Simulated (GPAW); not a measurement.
# HfZrCN (R3m) in GPAW: settings compared

Aim: see how the results for HfZrCN move with the level of theory and the settings. Levels: PBEsol, LDA. Tasks: band structure.

Program: GPAW 26.7.0. These are calculated values, not measurements. Logs are shortened: lines on timing, memory, paths and dates and some standing lists are left out, and cuts for length are marked. The log counts tension as positive stress, the text compression.

### 1 The structure

It takes space group R3m (No. 160, trigonal). Conventional cell: a = 3.275 Å, b = 3.275 Å, c = 16.085 Å, α = 90.00°, β = 90.00°, γ = 120.00°. Hf (site symmetry 3m) has 3 C at 2.29 Å and 3 N at 2.30 Å as nearest neighbours. Around Zr (site symmetry 3m) lie 3 C at 2.32 Å and 3 N at 2.35 Å. Around N (site symmetry 3m) lie 3 Hf at 2.30 Å and 3 Zr at 2.35 Å. C (site symmetry 3m) is surrounded by 3 Hf at 2.29 Å and 3 Zr at 2.32 Å.

The cell comes from a database or a generator and needn't be the stable form of this composition.

### 2 Band structure, PBEsol

Contents of run.py:

```python
from ase import Atoms
from ase.dft.bandgap import bandgap
from ase.io import write
from ase.units import GPa
from gpaw import GPAW, PW, setup_paths

setup_paths.insert(0, '.')

atoms = Atoms(['Hf', 'Zr', 'N', 'C'],
              cell=[[1.6376071622, 0.9454729359, 5.3616252415],
                    [-1.6376071622, 0.9454729359, 5.3616252415],
                    [0.0, -1.8909458719, 5.3616252415]],
              scaled_positions=[[0.000957, 0.000957, 0.000957],
                                [0.498701, 0.498701, 0.498701],
                                [0.2524, 0.2524, 0.2524],
                                [0.747941, 0.747941, 0.747941]],
              pbc=True)

calc = GPAW(mode=PW(800),
            xc='PBEsol',
            kpts={'size': (6, 6, 6), 'gamma': True},
            occupations={'name': 'fermi-dirac', 'width': 0.05},
            nbands=32,
            convergence={'density': 1e-05, 'energy': 1e-05},
            maxiter=150,
            txt='gpaw.txt')
atoms.calc = calc
energy = atoms.get_potential_energy()
forces = atoms.get_forces()
stress = atoms.get_stress()
calc.write('gs.gpw')
write('result.traj', atoms)
print(f'Energy: {energy:.6f} eV')
print('Forces (eV/A):')
print(forces.round(4))
print('Stress (GPa):', (stress / GPa).round(3))
print('Fermi level:', round(calc.get_fermi_level(), 4), 'eV')
print(f'Gap: {bandgap(calc)[0]:.4f} eV, direct: {bandgap(calc, direct=True)[0]:.4f} eV')

path = atoms.cell.bandpath('GLB1,BZGX,QFP1Z,LP', npoints=80, eps=1e-4)
bs_calc = calc.fixed_density(kpts=path, symmetry='off', nbands=46,
                             convergence={'bands': 'CBM+6.0', 'eigenstates': 1e-6}, txt='bands.txt')
bs = bs_calc.band_structure()
bs.write('bs.json')
print(f'Gap on the path: {bandgap(bs_calc)[0]:.4f} eV')
```

Potentials or basis: PAW data sets generated in the run's folder for this functional, pw.

The run is started by

```sh
$ gpaw-setup -f PBEsol C Hf N Zr
$ OMP_NUM_THREADS=1 python run.py
```

gpaw.txt:

```text
__  _  _
 | _ |_)|_||  |
 |__||  | ||/\| - 26.7.0

Input parameters:
  mode=PW(ecut=800.0),
  convergence={'density': 1e-05, 'energy': 1e-05},
  kpts=MonkhorstPack(size=(6, 6, 6), gamma=True),
  maxiter=150,
  nbands=32,
  occupations=Occupations(name='fermi-dirac', width=0.05),
  xc=XC(name='PBEsol')

Diagonalizing LCAO Hamiltonian
Converting LCAO to pw mode

       C

       Zr

       N

       Hf

Atoms  # Å, Bohr magnetons
|   | symbol |         x |         y |         z |    initial magnetic moments |
|---|--------|-----------|-----------|-----------|-----------------------------|
| 0 |     Hf | -0.000000 | -0.000000 |  0.015393 | ( 0.0000,  0.0000,  0.0000) |
| 1 |     Zr |  0.000000 | -0.000000 |  8.021544 | ( 0.0000,  0.0000,  0.0000) |
| 2 |      N |  0.000000 | -0.000000 |  4.059823 | ( 0.0000,  0.0000,  0.0000) |
| 3 |      C | -0.000000 | -0.000000 | 12.030538 | ( 0.0000,  0.0000,  0.0000) |

Unit cell  # Å
| periodic |         x |         y |        z |  lengths |    angles |
|----------|-----------|-----------|----------|----------|-----------|
|      yes |  1.637607 |  0.945473 | 5.361625 | 5.685306 | 33.481546 |
|      yes | -1.637607 |  0.945473 | 5.361625 | 5.685306 | 33.481546 |
|      yes |  0.000000 | -1.890946 | 5.361625 | 5.685306 | 33.481546 |

Number of symmetries: 6
Symmetry operations  # r_c * U_cc + t_c -> r_c
|   | kind |            matrix            |
|---|------|------------------------------|
| 0 |  E   |  1, 0, 0,  0, 1, 0,  0, 0, 1 |
| 1 |  σ   |  1, 0, 0,  0, 0, 1,  0, 1, 0 |
| 2 |  σ   |  0, 1, 0,  1, 0, 0,  0, 0, 1 |
| 3 |  C3  |  0, 1, 0,  0, 0, 1,  1, 0, 0 |
| 4 |  C3  |  0, 0, 1,  1, 0, 0,  0, 1, 0 |
| 5 |  σ   |  0, 0, 1,  0, 1, 0,  1, 0, 0 |

BZ-sampling:
  Number of BZ points: 216
  Number of IBZ points: 32

  Monkhorst-Pack size: [6, 6, 6]
  Monkhorst-Pack shift: [0.08333333333333333, 0.08333333333333333, 0.08333333333333333]

K-points  # in reciprocal-cell coordinates
|     |                                coordinates |     weight |
|-----|--------------------------------------------|------------|
|   0 | (  0.00000000,   0.00000000,   0.00000000) | 0.00462963 |
|   1 | (  0.16666667,   0.00000000,  -0.16666667) | 0.02777778 |
|   2 | (  0.16666667,   0.00000000,   0.00000000) | 0.02777778 |
|   3 | (  0.16666667,   0.16666667,  -0.16666667) | 0.02777778 |
|   4 | (  0.16666667,   0.16666667,   0.00000000) | 0.02777778 |
|   5 | (  0.16666667,   0.16666667,   0.16666667) | 0.00925926 |
|   6 | (  0.33333333,  -0.16666667,  -0.16666667) | 0.02777778 |
|   7 | (  0.33333333,   0.00000000,  -0.33333333) | 0.02777778 |
|   8 | (  0.33333333,   0.00000000,  -0.16666667) | 0.05555556 |
|   9 | (  0.33333333,   0.00000000,   0.00000000) | 0.02777778 |
| ... |                                            |            |
|  31 | (  0.50000000,   0.50000000,   0.50000000) | 0.00462963 |

Plane wave coefficients: 2586
Cutoff: 800.0 eV

Spin-components: 1 (collinear spins)
Bands:           32
Projectors:      22
Spin-degeneracy: 2
Datatype:        complex128

Parallelization:
  kpt:    1
  domain: 1
  band:   1

Density:
  Valence electrons: 33.0
  Components: 1
  Grid points: [40 40 40]
  Charge: 0.0  # |e|

Potential:
  Grid points: [40 40 40]

species:
  Hf:
    name:    Hafnium
    Z:       72.0
    valence: 12
    core:    60
    charge:  0.0  # [|e|]
    compensation charges:
      type: gauss
      rc: 0.41  # [Å]
      lmax: 2
    cutoffs:
      filter: 2.36  # [Å]
      core: 4.02  # [Å]
    projectors
    | kind |    occ | energy [eV] | rcut [Å] |
    |------|--------|-------------|----------|
    |   5s |  2.000 |     -66.855 |    1.397 |
    |   6s |  2.000 |      -5.120 |    1.397 |
    |   5p |  6.000 |     -35.615 |    1.307 |
    |   6p |  0.000 |      -1.375 |    1.307 |
    |   5d |  2.000 |      -2.724 |    1.334 |
    |    d |        |      24.487 |    1.334 |

    Using partial waves for Hf as LCAO basis

  Zr:
    name:    Zirconium
    Z:       40.0
    valence: 12
    core:    28
    charge:  0.0  # [|e|]
    compensation charges:
      type: gauss
      rc: 0.40  # [Å]
      lmax: 2
    cutoffs:
      filter: 2.39  # [Å]
      core: 1.59  # [Å]
    projectors
    | kind |    occ | energy [eV] | rcut [Å] |
    |------|--------|-------------|----------|
    |   4s |  2.000 |     -54.429 |    1.323 |
    |   5s |  2.000 |      -4.463 |    1.323 |
    |   4p |  6.000 |     -32.434 |    1.334 |
    |   5p |  0.000 |      -1.454 |    1.334 |
    |   4d |  2.000 |      -3.613 |    1.244 |
    |    d |        |      23.598 |    1.244 |

    Using partial waves for Zr as LCAO basis

  N:
    name:    Nitrogen
    Z:       7.0
    valence: 5
    core:    2
    charge:  0.0  # [|e|]
    compensation charges:
      type: gauss
      rc: 0.18  # [Å]
      lmax: 2
    cutoffs:
      filter: 1.11  # [Å]
      core: 0.96  # [Å]
    projectors
    | kind |    occ | energy [eV] | rcut [Å] |
    |------|--------|-------------|----------|
    |   2s |  2.000 |     -18.455 |    0.603 |
    |   2p |  3.000 |      -7.035 |    0.529 |
    |    s |        |       8.756 |    0.603 |
    |    p |        |      20.177 |    0.529 |
    |    d |        |       0.000 |    0.577 |

    Using partial waves for N as LCAO basis

  C:
    name:    Carbon
    Z:       6.0
    valence: 4
    core:    2
    charge:  0.0  # [|e|]
    compensation charges:
      type: gauss
      rc: 0.20  # [Å]
      lmax: 2
    cutoffs:
      filter: 1.14  # [Å]
      core: 1.14  # [Å]
    projectors
    | kind |    occ | energy [eV] | rcut [Å] |
    |------|--------|-------------|----------|
    |   2s |  2.000 |     -13.648 |    0.635 |
    |   2p |  2.000 |      -5.232 |    0.635 |
    |    s |        |      13.563 |    0.635 |
    |    p |        |      21.979 |    0.635 |
    |    d |        |       0.000 |    0.635 |

    Using partial waves for C as LCAO basis

Reference energy: -510099.158253  # eV

eigensolver:
  PPCG
  Converge bands: occupied
  niter=2

density mixing:
  MSR1-Mixer
  Pratt-step length: 0.05
  Maximum mixing coefficient: 0.75
  Old densities: 10
  SVD Regularization: 0.005
  Good broyden scale: 1.0
  Trust region scale: 1.0
  Backstep threshold: 4.0
  History deletion threshold: 6.0
  Fourier metric: weight=20.0, sigma=0.015

occupation numbers:
  Fermi-Dirac:
    width: 0.0500  # eV

poisson solver:
  ecut: 6400.0  # eV

xc functional:
  name: PBEsol with 2 nearest neighbor stencil

convergence criteria:
- Maximum integral of absolute [dens]ity change: 1e-05 electrons / valence electron
- Maximum [total energy] change in last 3 cyles: 1e-05 eV / valence electron
- Maximum integral of absolute [eigenst]ate change: 4e-08 eV^2 / valence electron
maximum number of iterations: 150

SCF iterations
|iter     | |      energy | eigst |  dens |
|---------|-|-------------|-------|-------|
|iter:   1| |  -44.153797 | +0.08 |       |
|iter:   2| |  -42.961846 | -1.67 | -0.85 |
|iter:   3| |  -40.280868 | -0.96 | -0.91 |
|iter:   4| |  -40.283748 | -2.82 | -1.60 |
|iter:   5| |  -40.295468 | -3.03 | -1.82 |
|iter:   6| |  -40.292281 | -3.86 | -2.48 |
|iter:   7| |  -40.292124 | -4.94 | -3.03 |
|iter:   8| |  -40.292130c| -6.20 | -3.62 |
|iter:   9| |  -40.292130c| -6.98 | -3.95 |
|iter:  10| |  -40.292130c| -7.89c| -4.27 |
|iter:  11| |  -40.292130c| -8.12c| -5.20c|

Converged in 11 steps
Energy contributions relative to reference atoms: (reference = -510099.158253)

Energy contributions:
  Kinetic:          26.353016
  Coulomb:         -30.190363
  Zero:              0.050226
  External:          0.000000
  Xc:              -36.499149
  Entropy:          -0.011719
  Spinorbit:         0.000000
  ----------------------------
  Free energy:     -40.297989
  Extrapolated:    -40.292130

dipole moment: (-0.000000, 0.000000, -57.417787)  # |e|*Ang

Fermi level: 11.755
Eigenvalues  # (at kpt = [0.000, 0.000, 0.000])
| band index |      eig [eV] | occ [0-2] |
|------------|---------------|-----------|
|          0 |       -50.007 |     2.000 |
|        ... |               |           |
|          8 |        -3.482 |     2.000 |
|          9 |         1.371 |     2.000 |
|         10 |         4.804 |     2.000 |
|         11 |         7.214 |     2.000 |
|         12 |         7.214 |     2.000 |
|         13 |        10.735 |     2.000 |
[... 8 lines left out ...]
|         22 |        15.798 |     0.000 |
|         23 |        15.798 |     0.000 |
|        ... |               |           |
|         31 |        25.001 |     0.000 |

No gap
No difference between direct/indirect transitions

Forces  # eV/Ang
|        x |        y |        z |
|----------|----------|----------|
|  0.00000 |  0.00000 | -0.07605 |  # Hf   0
|  0.00000 | -0.00000 |  0.08203 |  # Zr   1
| -0.00000 |  0.00000 | -0.28213 |  # N    2
|  0.00000 | -0.00000 |  0.27629 |  # C    3

Stress tensor  # eV/Ang^3
|         x |        y |         z |
|-----------|----------|-----------|
|  0.047734 | 0.000000 | -0.000000 |
|  0.000000 | 0.047734 |  0.000000 |
| -0.000000 | 0.000000 |  0.054388 |

# Writing to gs.gpw (mode='')
```

Run time: 6.2 min. Hardware: 1 thread of Arm Neoverse V1, shared host; peak memory 0.62 GiB.

Results:

```yaml
Free_energy: -40.2980 eV
Pressure: -8.0 GPa
Largest_force: 0.282 eV/Å
Band_gap_along_the_path: none (metal or under the smearing width)
```

Forces in eV/Å, atoms in the order of the input:
```
Hf   0.000  0.000 -0.076
Zr   0.000  0.000  0.082
N    0.000  0.000 -0.282
C    0.000  0.000  0.276
```

Levels at the corners of the path, in eV from the Fermi level:
```
point  band 13  band 14  band 15  band 16  band 17  band 18  band 19  band 20
    Γ    -4.54    -1.02    -0.79    -0.79     0.30     0.33     0.33     2.28
    L    -4.42    -4.03    -3.32    -2.51     0.04     0.86     4.21     4.22
   B1    -4.41    -3.65    -3.56    -2.96     1.10     1.60     3.28     3.86
    B    -4.41    -3.65    -3.56    -2.96     1.10     1.60     3.28     3.86
    Z    -3.92    -3.92    -2.54    -2.54     1.28     1.62     1.62     1.69
    Γ    -4.54    -1.02    -0.79    -0.79     0.30     0.33     0.33     2.28
    X    -4.41    -3.69    -3.53    -2.98     1.12     2.27     2.53     4.08
    Q    -4.41    -3.69    -3.53    -2.98     1.12     2.27     2.53     4.08
    F    -4.59    -3.36    -2.75    -1.67    -1.51     3.92     3.94     4.08
   P1    -4.50    -3.56    -2.85    -1.67    -1.50     3.26     3.90     4.05
    Z    -3.92    -3.92    -2.54    -2.54     1.28     1.62     1.62     1.69
    L    -4.42    -4.03    -3.32    -2.51     0.04     0.86     4.21     4.22
    P    -4.50    -3.56    -2.85    -1.67    -1.50     3.26     3.90     4.05
```

Caveat: the k mesh is coarse (spacing up to 0.37 Å⁻¹), so the values aren't converged; spin-orbit coupling is left out, which moves the levels of the heavy elements; the program warned that so skewed a cell can give wrong results.

### 3 Band structure, LDA

run.py: that of step 2 with these lines changed.

```diff
@@ -4,5 +4,3 @@
 from ase.units import GPa
-from gpaw import GPAW, PW, setup_paths
-
-setup_paths.insert(0, '.')
+from gpaw import GPAW, PW
 
@@ -19,3 +17,3 @@
 calc = GPAW(mode=PW(800),
-            xc='PBEsol',
+            xc='LDA',
             kpts={'size': (6, 6, 6), 'gamma': True},
```

Potentials or basis: the program's PAW data sets (release 1.2.1) made for this functional, pw.

The run is started by

```sh
$ OMP_NUM_THREADS=1 python run.py
```

Run time: 6.2 min. Hardware: 1 thread of Arm Neoverse V1, shared host; peak memory 0.62 GiB.

It converged, with:

```yaml
Free_energy: -41.9611 eV
Pressure: -13.6 GPa
Largest_force: 0.237 eV/Å
Band_gap_along_the_path: none (metal or under the smearing width)
```

Forces in eV/Å, atoms in the order of the input:
```
Hf   0.000  0.000 -0.072
Zr   0.000  0.000  0.087
N    0.000  0.000 -0.237
C    0.000  0.000  0.223
```

Stress tensor (GPa, compression positive):
```
-13.27   0.00   0.00
  0.00 -13.27   0.00
  0.00   0.00 -14.32
```

Levels at the corners of the path, in eV from the Fermi level:
| point | band 14 | band 15 | band 16 | band 17 | band 18 | band 19 |
| --- | --- | --- | --- | --- | --- | --- |
| Γ | -1.02 | -0.78 | -0.78 | 0.28 | 0.31 | 0.31 |
| L | -4.03 | -3.29 | -2.50 | 0.04 | 0.85 | 4.19 |
| B1 | -3.62 | -3.53 | -2.94 | 1.10 | 1.59 | 3.26 |
| B | -3.62 | -3.53 | -2.94 | 1.10 | 1.59 | 3.26 |
| Z | -3.92 | -2.53 | -2.53 | 1.29 | 1.61 | 1.61 |
| Γ | -1.02 | -0.78 | -0.78 | 0.28 | 0.31 | 0.31 |
| X | -3.65 | -3.50 | -2.96 | 1.12 | 2.26 | 2.52 |
| Q | -3.65 | -3.50 | -2.96 | 1.12 | 2.26 | 2.52 |
| F | -3.31 | -2.73 | -1.65 | -1.49 | 3.89 | 3.91 |
| P1 | -3.52 | -2.83 | -1.65 | -1.49 | 3.25 | 3.87 |
| Z | -3.92 | -2.53 | -2.53 | 1.29 | 1.61 | 1.61 |
| L | -4.03 | -3.29 | -2.50 | 0.04 | 0.85 | 4.19 |
| P | -3.52 | -2.83 | -1.65 | -1.49 | 3.25 | 3.87 |

Caveat: the k mesh is coarse (spacing up to 0.37 Å⁻¹), so the values aren't converged; spin-orbit coupling is left out, which moves the levels of the heavy elements; the program warned that so skewed a cell can give wrong results.
